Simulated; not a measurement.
A first try at relaxations under a series of pressures of NbCd₃, space group Pm-3m, using the program, Python API.

`compress_nbcd3.py`:
```python
"""Cell of NbCd3 under pressure."""

import dft
import numpy as np

def edges_and_angles(cell):
    cell = np.asarray(cell)
    a, b, c = np.linalg.norm(cell, axis=1)
    cosines = cell[1] @ cell[2] / (b * c), cell[0] @ cell[2] / (a * c), cell[0] @ cell[1] / (a * b)
    return (a, b, c, *np.degrees(np.arccos(cosines)))


def main() -> None:
    nbcd3 = (
        dft.Lattice.of((4.215, 0.0, 0.0), (0.0, 4.215, 0.0), (0.0, 0.0, 4.215))
        .atom("Nb", (0.0, 0.0, 0.0))
        .atom("Cd", (0.0, 0.5, 0.5))
        .atom("Cd", (0.5, 0.0, 0.5))
        .atom("Cd", (0.5, 0.5, 0.0))
    )

    model = nbcd3.calculation()
    model = model.basis(510)
    model = model.kpoints(6)
    model = model.pseudopotentials("paw")
    model = model.functional("pbe")

    # H = F + PV, with 1 GPa A^3 = 1/160.21766 eV
    rows = []
    for pressure in [0, 2, 4, 6, 8]:
        done = model.relax(cell=True, pressure=pressure, force_tolerance=0.02, max_steps=30).run()
        cell = done.lattice.cell_ang
        n_atoms = len(done.lattice.sites)
        volume = abs(np.linalg.det(cell)) / n_atoms
        enthalpy = done.report["free_energy_ev"] / n_atoms + pressure * volume / 160.21766
        rows.append((pressure, volume, enthalpy, *edges_and_angles(cell)))
        print(f"{pressure} GPa done: {volume:.4f} A^3/atom")

    print(" P (GPa)  V (A^3/atom)  H (eV/atom)     a       b       c")
    for row in rows:
        print("{:8.1f} {:12.4f} {:14.5f} {:7.4f} {:7.4f} {:7.4f}".format(*row[:6]))
    p, v = np.array([row[0] for row in rows], float), np.array([row[1] for row in rows])
    print("mean bulk modulus between rows (GPa):", np.round(-np.diff(p) / np.diff(np.log(v)), 1))


if __name__ == "__main__":
    main()
```

```console
$ python compress_nbcd3.py
Traceback (most recent call last):
  File "compress_nbcd3.py", line 47, in <module>
    main()
    ~~~~^^
  File "compress_nbcd3.py", line 31, in main
    done = model.relax(cell=True, pressure=pressure, force_tolerance=0.02, max_steps=30).run()
  ...
dft.RefusalError: YAML parse error: `scf.occupations.method` is required: fixed only where the cell keeps a band gap throughout the run, explicit beside scf.occupations.values (under evaluate: without them), else a smearing such as fermi_dirac (scf.occupations.width is optional; its entry in the input reference gives the default)
```
(Library frames cut from the traceback.)

What is wrong, and how is it mended?

The fault: the occupations aren't stated. The change:

```diff
--- before
+++ after
@@ -23,2 +23,3 @@
     model = model.basis(510)
+    model = model.occupations(dft.OccupationsMethod.METHFESSEL_PAXTON, width=0.1)
     model = model.kpoints(6)
```

With that change:

```console
$ python compress_nbcd3.py
0 GPa done: 19.9781 A^3/atom
2 GPa done: 19.5793 A^3/atom
4 GPa done: 19.2239 A^3/atom
6 GPa done: 18.9075 A^3/atom
8 GPa done: 18.6107 A^3/atom
 P (GPa)  V (A^3/atom)  H (eV/atom)     a       b       c
     0.0      19.9781    -7328.77169  4.3073  4.3073  4.3073
     2.0      19.5793    -7328.52482  4.2784  4.2784  4.2784
     4.0      19.2239    -7328.28266  4.2524  4.2524  4.2524
     6.0      18.9075    -7328.04473  4.2289  4.2289  4.2289
     8.0      18.6107    -7327.81064  4.2067  4.2067  4.2067
mean bulk modulus between rows (GPa): [ 99.2 109.2 120.5 126.4]
```

Reading the output:
- Absolute energies stand on the zero of these potentials, so only differences at equal settings mean something.
- Spin is left out of this run.
- At a fixed pressure a relaxation lowers the enthalpy F + PV, while F alone can rise.
- For a metal this k-point mesh is coarse: on a finer one energies can move by several to tens of meV an atom and pressures by half a GPa or more, differences at one mesh by less.
- The structure is a deposited one; some such entries were measured under pressure or heat, so a shift against it needn't be the functional's error alone.
- Symmetry holds the cell in this phase, whether or not it is the stable one at each pressure.
- Run time: 110 s on 1 thread of Arm Neoverse V1 (shared host), peak memory 0.48 GiB.
